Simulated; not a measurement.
# The iodine atom (doublet): density functionals in def2-TZVPP, part 2 of 2


## Step 11: r2SCAN0 (unrestricted)

The input, in.yaml:

```yaml
crystal:
  periodic: [false, false, false]
  atoms:
    - {symbol: I, position_ang: [0.000000, 0.000000, 0.000000]}
basis:
  gaussian: {orbitals: def2-TZVPP}
magnetization: {spin_polarized: true, initial_magnetization: 1}
hamiltonian: {xc: {name: r2SCAN0}}
```

Run with:

```sh
$ dft run in.yaml --threads 1 --pin off --events-out ev --progress --plain --max-ram 2393MiB
```

The log of the run (excerpt; [...] marks lines left out):

```text
Functional definition: r2SCAN0
  name "r2SCAN0"
  cite "Bursch, Neugebauer, Ehlert & Grimme, J. Chem. Phys. 156, 134105 (2022) doi:10.1063/5.0086040"
  cite "Furness, Kaplan, Ning, Perdew & Sun, J. Phys. Chem. Lett. 11, 8208 (2020) doi:10.1021/acs.jpclett.0c02405"
  cite "Furness, Kaplan, Ning, Perdew & Sun, J. Phys. Chem. Lett. 11, 9248 (2020) doi:10.1021/acs.jpclett.0c03077"
  parent r2scan
[...]
390 factors; their error is unknown
[...]
mean field -8102.79054036 eV, -297.7720600896 hartree, gradient 2.1e-5 eV, S^2 0.755130; 0 other end points of the search recorded, 0 dependent functions left out
reference -8102.79054698 eV, -297.7720603328 hartree; 13, 12 occupied and 37, 38 virtual orbitals, 390 factors
Total energy: -8102.79054698 eV, -297.7720603328 hartree
```

Run time: 1.6 s. Hardware: 1 thread of Arm Neoverse V2, shared host.

From the report: ⟨S²⟩ of the determinant 0.755 (pure doublet: 0.75).

## Step 12: BHLYP (unrestricted)

Changes to in.yaml since step 11:

```diff
@@ -7,2 +7,2 @@
 magnetization: {spin_polarized: true, initial_magnetization: 1}
-hamiltonian: {xc: {name: r2SCAN0}}
+hamiltonian: {xc: {name: BHLYP}}
```

Same command.

The log of the run:

```text
Functional definition: BHLYP
  name "BHLYP"
  cite "Becke, J. Chem. Phys. 98, 1372 (1993) doi:10.1063/1.464304"
  cite "Becke, Phys. Rev. A 38, 3098 (1988) doi:10.1103/PhysRevA.38.3098"
  cite "Lee, Yang & Parr, Phys. Rev. B 37, 785 (1988) doi:10.1103/PhysRevB.37.785"
  parameter a = 0.5
  exchange = (1 - a)*b88_x + a*exact_x
  correlation = lyp_c
438 factors; their error is unknown
mean field evaluation 1: about -8098.4631 eV, gradient 3.8e0 eV
mean field evaluation 2: about -8098.5477 eV, gradient 7.6e-1 eV
mean field evaluation 4: about -8098.5525 eV, gradient 8.5e-2 eV
mean field evaluation 8: about -8099.1484 eV, gradient 1.0e-3 eV
mean field -8099.14836735 eV, -297.6382127002 hartree, gradient 2.6e-5 eV, S^2 0.753702; 0 other end points of the search recorded, 0 dependent functions left out
reference -8099.14846351 eV, -297.6382162339 hartree; 13, 12 occupied and 37, 38 virtual orbitals, 438 factors
Total energy: -8099.14846351 eV, -297.6382162339 hartree
```

Wall time 0.63 s (1 thread of Arm Neoverse V2, shared host).

From the report: ⟨S²⟩ of the determinant 0.754 (pure doublet: 0.75).

## Step 13: CAM-B3LYP (unrestricted)

Changes to in.yaml since step 12:

```diff
@@ -7,2 +7,2 @@
 magnetization: {spin_polarized: true, initial_magnetization: 1}
-hamiltonian: {xc: {name: BHLYP}}
+hamiltonian: {xc: {name: CAM-B3LYP}}
```

Launched as before.

The log of the run (excerpt; [...] marks lines left out):

```text
Functional definition: CAM-B3LYP
  name "CAM-B3LYP"
  cite "Yanai, Tew & Handy, Chem. Phys. Lett. 393, 51 (2004) doi:10.1016/j.cplett.2004.06.011"
  cite "Iikura, Tsuneda, Yanai & Hirao, J. Chem. Phys. 115, 3540 (2001) doi:10.1063/1.1383587"
  cite "Becke, Phys. Rev. A 38, 3098 (1988) doi:10.1103/PhysRevA.38.3098"
  cite "Lee, Yang & Parr, Phys. Rev. B 37, 785 (1988) doi:10.1103/PhysRevB.37.785"
  cite "Vosko, Wilk & Nusair, Can. J. Phys. 58, 1200 (1980) doi:10.1139/p80-159"
[...]
  # Exact exchange under (alpha + beta erf(omega r))/r, Becke's under what is left of 1/r.
[...]
383 factors; their error is unknown
70 factors; integrals over basis functions are off by at most 3.1e-4 eV
[...]
mean field -8100.48348397 eV, -297.6872773310 hartree, gradient 2.4e-5 eV, S^2 0.752680; 0 other end points of the search recorded, 0 dependent functions left out
reference -8100.48355318 eV, -297.6872798745 hartree; 13, 12 occupied and 37, 38 virtual orbitals, 383 factors
Total energy: -8100.48355318 eV, -297.6872798745 hartree
```

It took 0.72 s on 1 thread of Arm Neoverse V2, shared host.

From the report: ⟨S²⟩ of the determinant 0.753 (pure doublet: 0.75).

## Step 14: wB97X-V (unrestricted)

Changes to in.yaml since step 13:

```diff
@@ -7,2 +7,2 @@
 magnetization: {spin_polarized: true, initial_magnetization: 1}
-hamiltonian: {xc: {name: CAM-B3LYP}}
+hamiltonian: {xc: {name: wB97X-V}}
```

Launched as before.

The log of the run (excerpt; [...] marks lines left out):

```text
Functional definition: wB97X-V
  name "wB97X-V"
  cite "Mardirossian & Head-Gordon, Phys. Chem. Chem. Phys. 16, 9904 (2014) doi:10.1039/C3CP54374A"
  cite "Becke, J. Chem. Phys. 107, 8554 (1997) doi:10.1063/1.475007"
  cite "Vydrov & Van Voorhis, J. Chem. Phys. 133, 244103 (2010) doi:10.1063/1.3521275"
[...]
      + integral(e_c_pw_opposite_spin*poly(b97_u_opposite, cos0, cos1)) + vv10(b, c)
346 factors; their error is unknown
63 factors; integrals over basis functions are off by at most 1.6e-4 eV
[...]
mean field -8099.94975846 eV, -297.6676632803 hartree, gradient 3.0e-5 eV, S^2 0.752607; 0 other end points of the search recorded, 0 dependent functions left out
reference -8099.94975767 eV, -297.6676632513 hartree; 13, 12 occupied and 37, 38 virtual orbitals, 346 factors
Total energy: -8099.94975767 eV, -297.6676632513 hartree
```

It took 1.9 s on 1 thread of Arm Neoverse V2, shared host.

From the report: ⟨S²⟩ of the determinant 0.753 (pure doublet: 0.75).

## Step 15: wB97M-V (unrestricted)

Changes to in.yaml since step 14:

```diff
@@ -7,2 +7,3 @@
 magnetization: {spin_polarized: true, initial_magnetization: 1}
-hamiltonian: {xc: {name: wB97X-V}}
+hamiltonian: {xc: {name: wB97M-V}}
+output: {orbitals: {seedname: orbitals}}
```

The command is unchanged.

The log of the run (excerpt; [...] marks lines left out):

```text
Functional definition: wB97M-V
  name "wB97M-V"
  cite "Mardirossian & Head-Gordon, J. Chem. Phys. 144, 214110 (2016) doi:10.1063/1.4952647"
  cite "Becke, J. Chem. Phys. 107, 8554 (1997) doi:10.1063/1.475007"
  cite "Vydrov & Van Voorhis, J. Chem. Phys. 133, 244103 (2010) doi:10.1063/1.3521275"
  # Of w^i u^j: cxij and so on, Table III.
[...]
  gx(w, u) = 1 - cx + cx01*u + cx10*w
  gss(w, u) = css00 + css04*u^4 + css10*w + css20*w^2 + css43*w^4*u^3
  gos(w, u) = cos00 + cos10*w + (cos20 + cos21*u)*w^2 + (cos60 + cos61*u)*w^6
[...]
      + integral(e_c_pw_mod_opposite_spin*gos(b97_w_opposite, b97_u_opposite)) + vv10(b, c)
346 factors; their error is unknown
63 factors; integrals over basis functions are off by at most 1.6e-4 eV
[...]
mean field -8099.87465592 eV, -297.6649033129 hartree, gradient 1.6e-5 eV, S^2 0.752594; 0 other end points of the search recorded, 0 dependent functions left out
reference -8099.87468074 eV, -297.6649042250 hartree; 13, 12 occupied and 37, 38 virtual orbitals, 346 factors
Total energy: -8099.87468074 eV, -297.6649042250 hartree
```

Run time: 2.5 s. Hardware: 1 thread of Arm Neoverse V2, shared host.

From the report: ⟨S²⟩ of the determinant 0.753 (pure doublet: 0.75).

## Step 16: HSE06 (unrestricted)

Changes to in.yaml since step 15:

```diff
@@ -7,3 +7,2 @@
 magnetization: {spin_polarized: true, initial_magnetization: 1}
-hamiltonian: {xc: {name: wB97M-V}}
-output: {orbitals: {seedname: orbitals}}
+hamiltonian: {xc: {name: HSE06}}
```

Same command.

The log of the run (excerpt; [...] marks lines left out):

```text
Functional definition: HSE06
  name "HSE06"
  cite "Heyd, Scuseria & Ernzerhof, J. Chem. Phys. 118, 8207 (2003) doi:10.1063/1.1564060"
  cite "Krukau, Vydrov, Izmaylov & Scuseria, J. Chem. Phys. 125, 224106 (2006) doi:10.1063/1.2404663"
  cite "Heyd & Scuseria, J. Chem. Phys. 120, 7274 (2004) doi:10.1063/1.1668634"
  cite "Ernzerhof & Perdew, J. Chem. Phys. 109, 3313 (1998) doi:10.1063/1.476928"
  cite "Perdew, Burke & Ernzerhof, Phys. Rev. Lett. 77, 3865 (1996) doi:10.1103/PhysRevLett.77.3865"
  parent pbe
[...]
  # The whole range is PBE's own exchange, as in plane waves. The composition of these papers is wPBEh.
[...]
390 factors; their error is unknown
26 factors; integrals over basis functions are off by at most 1.6e-6 eV
[...]
mean field -8100.59755117 eV, -297.6914692233 hartree, gradient 4.6e-5 eV, S^2 0.753433; 1 other end points of the search recorded, 0 dependent functions left out
reference -8100.59757219 eV, -297.6914699959 hartree; 13, 12 occupied and 37, 38 virtual orbitals, 390 factors
Total energy: -8100.59757219 eV, -297.6914699959 hartree
```

Wall time 1.3 s (1 thread of Arm Neoverse V2, shared host).

From the report: ⟨S²⟩ of the determinant 0.753 (pure doublet: 0.75).

## Step 17: B2PLYP (unrestricted)

Changes to in.yaml since step 16:

```diff
@@ -7,2 +7,3 @@
 magnetization: {spin_polarized: true, initial_magnetization: 1}
-hamiltonian: {xc: {name: HSE06}}
+hamiltonian: {xc: {name: B2PLYP}}
+correlation: {electrons: outside_noble_gas}
```

The command is unchanged.

The log of the run (excerpt; [...] marks lines left out):

```text
Functional definition: B2PLYP
  name "B2PLYP"
  cite "Grimme, J. Chem. Phys. 124, 034108 (2006) doi:10.1063/1.2148954"
  cite "Becke, Phys. Rev. A 38, 3098 (1988) doi:10.1103/PhysRevA.38.3098"
  cite "Lee, Yang & Parr, Phys. Rev. B 37, 785 (1988) doi:10.1103/PhysRevB.37.785"
[...]
336 factors; integrals over basis functions are off by at most 1.8e-4 eV
[...]
mean field -8091.86017857 eV, -297.3703767025 hartree, gradient 1.9e-6 eV, S^2 0.754453; 0 other end points of the search recorded, 0 dependent functions left out
9 core orbitals not correlated: weight in the atoms' cores, before any rotation towards them, 1.000 or more for the frozen orbitals, at most 0.000 for the correlated occupied ones
reference -8091.86026868 eV, -297.3703800140 hartree; 4, 3 occupied and 37, 38 virtual orbitals, 336 factors
second order -3.77302411 eV of doubles, -0.00000000 eV of singles
Total energy: -8092.87898519 eV, -297.4078171552 hartree
```

Wall time 0.93 s (1 thread of Arm Neoverse V2, shared host).

From the report: ⟨S²⟩ of the determinant 0.754 (pure doublet: 0.75).

## Step 18: PBE-QIDH (unrestricted)

Changes to in.yaml since step 17:

```diff
@@ -7,3 +7,3 @@
 magnetization: {spin_polarized: true, initial_magnetization: 1}
-hamiltonian: {xc: {name: B2PLYP}}
+hamiltonian: {xc: {name: PBE-QIDH}}
 correlation: {electrons: outside_noble_gas}
```

Launched as before.

The log of the run (excerpt; [...] marks lines left out):

```text
Functional definition: PBE-QIDH
  name "PBE-QIDH"
  cite "Brémond, Sancho-García, Pérez-Jiménez & Adamo, J. Chem. Phys. 141, 031101 (2014) doi:10.1063/1.4890314"
  cite "Perdew, Burke & Ernzerhof, Phys. Rev. Lett. 77, 3865 (1996) doi:10.1103/PhysRevLett.77.3865"
[...]
336 factors; integrals over basis functions are off by at most 1.8e-4 eV
[...]
mean field -8091.85567684 eV, -297.3702112670 hartree, gradient 7.9e-6 eV, S^2 0.756380; 0 other end points of the search recorded, 0 dependent functions left out
9 core orbitals not correlated: weight in the atoms' cores, before any rotation towards them, 1.000 or more for the frozen orbitals, at most 0.000 for the correlated occupied ones
reference -8091.85568330 eV, -297.3702115045 hartree; 4, 3 occupied and 37, 38 virtual orbitals, 336 factors
second order -3.49449694 eV of doubles, -0.00000000 eV of singles
Total energy: -8093.02051561 eV, -297.4130183025 hartree
```

Run time: 0.99 s. Hardware: 1 thread of Arm Neoverse V2, shared host.

From the report: ⟨S²⟩ of the determinant 0.756 (pure doublet: 0.75).

## Step 19: RPA-PBE

The input, in.yaml:

```yaml
crystal:
  periodic: [false, false, false]
  atoms:
    - {symbol: I, position_ang: [0.000000, 0.000000, 0.000000]}
basis:
  gaussian: {orbitals: def2-TZVPP}
magnetization: {spin_polarized: true, initial_magnetization: 1}
hamiltonian: {xc: {name: PBE}}
correlation: {method: rpa, electrons: outside_noble_gas}
```

Launched as before.

The log of the run (excerpt; [...] marks lines left out):

```text
Functional definition: PBE
  name "PBE"
  cite "Perdew, Burke & Ernzerhof, Phys. Rev. Lett. 77, 3865 (1996) doi:10.1103/PhysRevLett.77.3865"
  parent pbe
[...]
336 factors; integrals over basis functions are off by at most 1.8e-4 eV
[...]
mean field -8099.89027857 eV, -297.6654774344 hartree, gradient 6.3e-6 eV, S^2 0.752285; 5 other end points of the search recorded, 0 dependent functions left out
9 core orbitals not correlated: weight in the atoms' cores, before any rotation towards them, 1.000 or more for the frozen orbitals, at most 0.000 for the correlated occupied ones
reference -8072.25144158 eV, -296.6497689095 hartree; 4, 3 occupied and 37, 38 virtual orbitals, 336 factors
Total energy: -8078.20972723 eV, -296.8687318685 hartree
```

It took 1.8 s on 1 thread of Arm Neoverse V2, shared host.

From the report: ⟨S²⟩ of the determinant 0.752 (pure doublet: 0.75).

## Step 20: Side by side

```csv
functional,energy (eV),⟨S²⟩,time
SPW92,-8088.5831,0.751,0.66 s
PBE,-8099.8903,0.752,1.2 s
BLYP,-8098.8871,0.752,1.1 s
revPBE,-8101.4455,0.753,1.2 s
r2SCAN,-8103.4169,0.754,4 s
B97M-V,-8099.8729,0.754,5 s
PBE0,-8100.6425,0.753,0.6 s
B3LYP,-8102.9625,0.752,1.1 s
r2SCANh,-8103.1646,0.755,2.6 s
r2SCAN0,-8102.7905,0.755,1.6 s
BHLYP,-8099.1485,0.754,0.63 s
CAM-B3LYP,-8100.4836,0.753,0.72 s
wB97X-V,-8099.9498,0.753,1.9 s
wB97M-V,-8099.8747,0.753,2.5 s
HSE06,-8100.5976,0.753,1.3 s
B2PLYP,-8092.8790,0.754,0.93 s
PBE-QIDH,-8093.0205,0.756,0.99 s
RPA-PBE,-8078.2097,0.752,1.8 s
```

Orbital levels of the runs that wrote orbitals: PBE HOMO -6.70, LUMO -6.57 eV; PBE0 HOMO -7.86, LUMO -5.50 eV; wB97M-V HOMO -10.01, LUMO -3.33 eV.

## Step 21: Summary of results

What follows sums up all 2 parts.

```
                quantity                   value
spread of total energies                 25.2 eV
       quickest, slowest  PBE0 0.6 s, B97M-V 5 s
```

**Reading.** Total energies of different functionals can't be ranked; only differences within one functional count. These atomic energies are the zero for atomisation energies at the same level.
